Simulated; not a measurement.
# C3H12BNO: a spread of methods and bases, part 2 of 2

Gaussian basis; the settings change from run to run. The steps go on from the part before.

## (6) PBEsol/cc-pVDZ

Options: D3(BJ) dispersion, the search for lower states set to full.

Contents of in.yaml:

```yaml
crystal:
  periodic: [false, false, false]
  atoms:
    - {symbol: C, position_ang: [-0.002174, 0.649110, -1.998701]}
    - {symbol: N, position_ang: [0.736521, 0.033081, -0.893961]}
    - {symbol: B, position_ang: [-0.181878, -0.403702, 0.476342]}
    - {symbol: C, position_ang: [0.922706, -1.060816, 1.449622]}
    - {symbol: C, position_ang: [-0.870017, 0.945169, 1.031072]}
    - {symbol: O, position_ang: [-1.096461, -1.394555, -0.048470]}
    - {symbol: H, position_ang: [0.622842, 0.781737, -2.883748]}
    - {symbol: H, position_ang: [-0.844145, 0.001869, -2.239750]}
    - {symbol: H, position_ang: [-0.382081, 1.616945, -1.676222]}
    - {symbol: H, position_ang: [1.504937, 0.625605, -0.595552]}
    - {symbol: H, position_ang: [1.142872, -0.847293, -1.198445]}
    - {symbol: H, position_ang: [0.446629, -1.380948, 2.381213]}
    - {symbol: H, position_ang: [1.732761, -0.376833, 1.733012]}
    - {symbol: H, position_ang: [1.381904, -1.958952, 1.016713]}
    - {symbol: H, position_ang: [-1.626435, 1.370264, 0.358258]}
    - {symbol: H, position_ang: [-1.381336, 0.728636, 1.974823]}
    - {symbol: H, position_ang: [-0.151741, 1.743888, 1.252468]}
    - {symbol: H, position_ang: [-1.992703, -1.062009, -0.086775]}
basis:
  gaussian: {orbitals: cc-pVDZ}
hamiltonian: {xc: {name: PBEsol}, dispersion: d3bj}
scf: {lower_state_search: full}
```

Launch:

```bash
$ dft run in.yaml --threads 4 --pin off --events-out ev --progress --plain --max-ram 11315MiB
```

Output:

```text
Functional definition: PBEsol
  name "PBEsol"
  cite "Perdew et al., Phys. Rev. Lett. 100, 136406 (2008) doi:10.1103/PhysRevLett.100.136406"
  cite "Perdew, Burke & Ernzerhof, Phys. Rev. Lett. 77, 3865 (1996) doi:10.1103/PhysRevLett.77.3865"
  parent pbesol
  exchange = pbesol_x
  correlation = pbesol_c
1723 factors; their error is unknown
mean field evaluation 1: about -7461.3190 eV, gradient 9.4e1 eV
mean field evaluation 2: about -7417.5905 eV, gradient 1.6e2 eV
mean field evaluation 4: about -7481.1953 eV, gradient 1.2e1 eV
mean field evaluation 8: about -7481.4901 eV, gradient 3.7e-1 eV
mean field evaluation 16: about -7481.4214 eV, gradient 3.0e-4 eV
mean field -7481.42138199 eV, -274.9371646986 hartree, gradient 6.8e-5 eV, S^2 0.000000; 0 other end points of the search recorded, 0 dependent functions left out
reference -7481.42141945 eV, -274.9371660752 hartree; 25, 25 occupied and 119, 119 virtual orbitals, 1723 factors
Total energy: -7481.57013955 eV, -274.9426314379 hartree
```

Run time: 1.4 s. Hardware: 4 threads of AMD EPYC 7R43, shared host.

## (7) RPBE/def2-TZVPD

This run has the search for lower states set to off.

Edit in.yaml of step 6 so:

```diff
@@ -22,4 +22,5 @@
 basis:
-  gaussian: {orbitals: cc-pVDZ}
-hamiltonian: {xc: {name: PBEsol}, dispersion: d3bj}
-scf: {lower_state_search: full}
+  gaussian: {orbitals: def2-TZVPD}
+hamiltonian: {xc: {name: RPBE}}
+scf: {lower_state_search: off}
+output: {forces: true}
```

The command is unchanged.

Output, cut to the lines that bear on the results:

```text
Functional definition: RPBE
  name "RPBE"
  cite "Hammer, Hansen & Nørskov, Phys. Rev. B 59, 7413 (1999) doi:10.1103/PhysRevB.59.7413"
  cite "Perdew, Burke & Ernzerhof, Phys. Rev. Lett. 77, 3865 (1996) doi:10.1103/PhysRevLett.77.3865"
[...]
1662 factors; their error is unknown
[...]
mean field -7525.19060913 eV, -276.5456541282 hartree, gradient 9.2e-6 eV, S^2 0.000000; 0 other end points of the search recorded, 0 dependent functions left out
[...]
reference -7525.19067370 eV, -276.5456565010 hartree; 25, 25 occupied and 308, 308 virtual orbitals, 1662 factors
Total energy: -7525.19067370 eV, -276.5456565010 hartree
Atom 0 at    -0.002174     0.649110    -1.998701 Å, force    -0.135941     0.188426    -0.356984 eV/Å
Atom 1 at     0.736521     0.033081    -0.893961 Å, force     0.049410    -0.051861     0.168795 eV/Å
[...]
Atom 10 at     1.142872    -0.847293    -1.198445 Å, force     0.198672    -0.324415    -0.145469 eV/Å
Atom 11 at     0.446629    -1.380948     2.381213 Å, force    -0.100709    -0.094605     0.251914 eV/Å
Atom 12 at     1.732761    -0.376833     1.733012 Å, force     0.218523     0.150902     0.088493 eV/Å
Atom 13 at     1.381904    -1.958952     1.016713 Å, force     0.138566    -0.241657    -0.086240 eV/Å
Atom 14 at    -1.626435     1.370264     0.358258 Å, force    -0.197300     0.123666    -0.135362 eV/Å
Atom 15 at    -1.381336     0.728636     1.974823 Å, force    -0.138841    -0.030549     0.246048 eV/Å
Atom 16 at    -0.151741     1.743888     1.252468 Å, force     0.161245     0.230259     0.072608 eV/Å
Atom 17 at    -1.992703    -1.062009    -0.086775 Å, force    -0.561131     0.178643    -0.046145 eV/Å
Dipole moment:     0.328932     0.462739    -0.717202 e Å
Checks for a lower state left out: stability, starts, cluster_reference, orbital_swaps, neighbouring_geometries, increment
```

It took 3.6 s on 4 threads of AMD EPYC 7R43, shared host.

Largest force 0.758 eV/Å, dipole 4.39 D.

## (8) SVWN5/x2c-TZVPPall

This run has charge -1, multiplicity 2, restricted open-shell orbitals.

Edit in.yaml of step 7 so:

```diff
@@ -22,5 +22,6 @@
 basis:
-  gaussian: {orbitals: def2-TZVPD}
-hamiltonian: {xc: {name: RPBE}}
-scf: {lower_state_search: off}
+  gaussian: {orbitals: x2c-TZVPPall}
+total_charge: -1
+magnetization: {spin_polarized: false, initial_magnetization: 1}
+hamiltonian: {xc: {name: SVWN5}}
 output: {forces: true}
```

Launched as before.

Output, cut to the lines that bear on the results:

```text
Functional definition: SVWN5
  name "SVWN5"
  cite "Dirac, Proc. Camb. Phil. Soc. 26, 376 (1930) doi:10.1017/S0305004100016108"
  cite "Slater, Phys. Rev. 81, 385 (1951) doi:10.1103/PhysRev.81.385"
  cite "Vosko, Wilk & Nusair, Can. J. Phys. 58, 1200 (1980) doi:10.1139/p80-159"
[...]
1724 factors; their error is unknown
[...]
mean field -7461.69087416 eV, -274.2120819096 hartree, gradient 9.8e-6 eV, S^2 0.750000; 4 other end points of the search recorded, 0 dependent functions left out
[...]
reference -7461.69092099 eV, -274.2120836304 hartree; 26, 25 occupied and 328, 329 virtual orbitals, 1724 factors
Total energy: -7461.69092099 eV, -274.2120836304 hartree
Relativity: scalar
Atom 0 at    -0.002174     0.649110    -1.998701 Å, force     0.146072    -0.329541     0.638853 eV/Å
Atom 1 at     0.736521     0.033081    -0.893961 Å, force    -1.981850     0.132120     0.377411 eV/Å
[...]
Atom 8 at    -0.382081     1.616945    -1.676222 Å, force    -0.090602     0.443172     0.174767 eV/Å
Atom 9 at     1.504937     0.625605    -0.595552 Å, force     1.074545     0.906606     0.286246 eV/Å
Atom 10 at     1.142872    -0.847293    -1.198445 Å, force     0.529716    -0.918021    -0.455011 eV/Å
Atom 11 at     0.446629    -1.380948     2.381213 Å, force    -0.257764    -0.109631     0.362370 eV/Å
Atom 12 at     1.732761    -0.376833     1.733012 Å, force     0.258982     0.301780    -0.035490 eV/Å
Atom 13 at     1.381904    -1.958952     1.016713 Å, force     0.123145    -0.212565    -0.238968 eV/Å
Atom 14 at    -1.626435     1.370264     0.358258 Å, force    -0.197157     0.074969    -0.257097 eV/Å
Atom 15 at    -1.381336     0.728636     1.974823 Å, force    -0.254846    -0.162136     0.425441 eV/Å
Atom 16 at    -0.151741     1.743888     1.252468 Å, force     0.354992     0.260124    -0.041516 eV/Å
Atom 17 at    -1.992703    -1.062009    -0.086775 Å, force    -0.811708     0.410410    -0.054016 eV/Å
Dipole moment:    -0.294112     0.124149    -0.275241 e Å
```

Wall time 9 s (4 threads of AMD EPYC 7R43, shared host); peak memory 0.88 GiB.

Largest force 2.022 eV/Å.

## (9) LC-wPBE/def2-mTZVP

Options: atoms shaken by 0.03 Å, density fitting with cc-pVTZ-jkfit.

Contents of in.yaml:

```yaml
crystal:
  periodic: [false, false, false]
  atoms:
    - {symbol: C, position_ang: [-0.036244, 0.608054, -2.017086]}
    - {symbol: N, position_ang: [0.687316, -0.018498, -0.899474]}
    - {symbol: B, position_ang: [-0.231014, -0.426643, 0.472370]}
    - {symbol: C, position_ang: [0.940161, -1.042446, 1.428566]}
    - {symbol: C, position_ang: [-0.802779, 0.993636, 1.044118]}
    - {symbol: O, position_ang: [-1.089406, -1.416699, -0.076463]}
    - {symbol: H, position_ang: [0.690555, 0.727332, -2.905812]}
    - {symbol: H, position_ang: [-0.850676, -0.037304, -2.247477]}
    - {symbol: H, position_ang: [-0.387746, 1.651595, -1.701353]}
    - {symbol: H, position_ang: [1.460941, 0.616253, -0.618962]}
    - {symbol: H, position_ang: [1.093413, -0.797746, -1.196626]}
    - {symbol: H, position_ang: [0.493528, -1.362521, 2.423529]}
    - {symbol: H, position_ang: [1.679785, -0.323503, 1.786276]}
    - {symbol: H, position_ang: [1.430269, -1.969065, 1.002287]}
    - {symbol: H, position_ang: [-1.665194, 1.413166, 0.346295]}
    - {symbol: H, position_ang: [-1.368843, 0.649033, 2.041592]}
    - {symbol: H, position_ang: [-0.081489, 1.710357, 1.185167]}
    - {symbol: H, position_ang: [-1.991503, -1.061755, -0.060231]}
basis:
  gaussian: {orbitals: def2-mTZVP, fitting: {mean_field: cc-pVTZ-jkfit}}
hamiltonian: {xc: {name: LC-wPBE}}
```

The command is unchanged.

Output, cut to the lines that bear on the results:

```text
Functional definition: LC-wPBE
  name "LC-wPBE"
  cite "Vydrov & Scuseria, J. Chem. Phys. 125, 234109 (2006) doi:10.1063/1.2409292"
  cite "Heyd & Scuseria, J. Chem. Phys. 120, 7274 (2004) doi:10.1063/1.1668634"
  cite "Ernzerhof & Perdew, J. Chem. Phys. 109, 3313 (1998) doi:10.1063/1.476928"
  cite "Perdew, Burke & Ernzerhof, Phys. Rev. Lett. 77, 3865 (1996) doi:10.1103/PhysRevLett.77.3865"
  parent pbe
[...]
834 factors; integrals over basis functions are off by at most 1.9e-1 eV
834 factors; integrals over basis functions are off by at most 3.7e-5 eV
[...]
mean field -7519.16690199 eV, -276.3242869737 hartree, gradient 2.7e-5 eV, S^2 0.000000; 0 other end points of the search recorded, 0 dependent functions left out
reference -7519.16690200 eV, -276.3242869740 hartree; 25, 25 occupied and 130, 130 virtual orbitals, 834 factors
Total energy: -7519.16690200 eV, -276.3242869740 hartree
```

Run time: 1.9 s. Hardware: 4 threads of AMD EPYC 7R43, shared host.

## (10) All runs side by side

```csv
level,charge,multiplicity,geometry,functions,energy (eV),time
revPBE0/pcseg-2,0,1,relaxed,348,-7522.701,36 s
r2SCANh/ANO-RCC-VTZP,0,1,relaxed,348,-7524.583,34 s
r2SCAN50/def2-mTZVP,0,1,shaken,155,-7518.345,11 s
B2PLYP/def2-mTZVPP,0,1,relaxed,184,-7517.185,6.5 s
PBEsol/cc-pVDZ,0,1,relaxed,144,-7481.570,1.4 s
RPBE/def2-TZVPD,0,1,relaxed,333,-7525.191,3.6 s
SVWN5/x2c-TZVPPall,-1,2,relaxed,354,-7461.691,9 s
LC-wPBE/def2-mTZVP,0,1,shaken,155,-7519.167,1.9 s
```

## (11) Summary of results

What follows sums up all 2 parts.

```
                                         quantity                  value
                                             runs                      8
                                         quickest  PBEsol/cc-pVDZ, 1.4 s
                                          slowest  revPBE0/pcseg-2, 36 s
spread of total energies, same state and geometry                43.6 eV
                  dipole, same state and geometry         4.39 to 4.54 D
```

**Reading.** revPBE0/pcseg-2 took 24 times as long as PBEsol/cc-pVDZ. The jobs differ in tasks and options as well as level. Total energies at one charge and spin differ by 44 eV between levels, so only differences within one level mean anything. At the PBE0-D4/def2-TZVP geometry and in the same state, the sound runs without point charges leave forces up to 0.76 eV/Å (RPBE/def2-TZVPD). At that geometry and state the dipole changes by 3 % between the lowest and highest value.
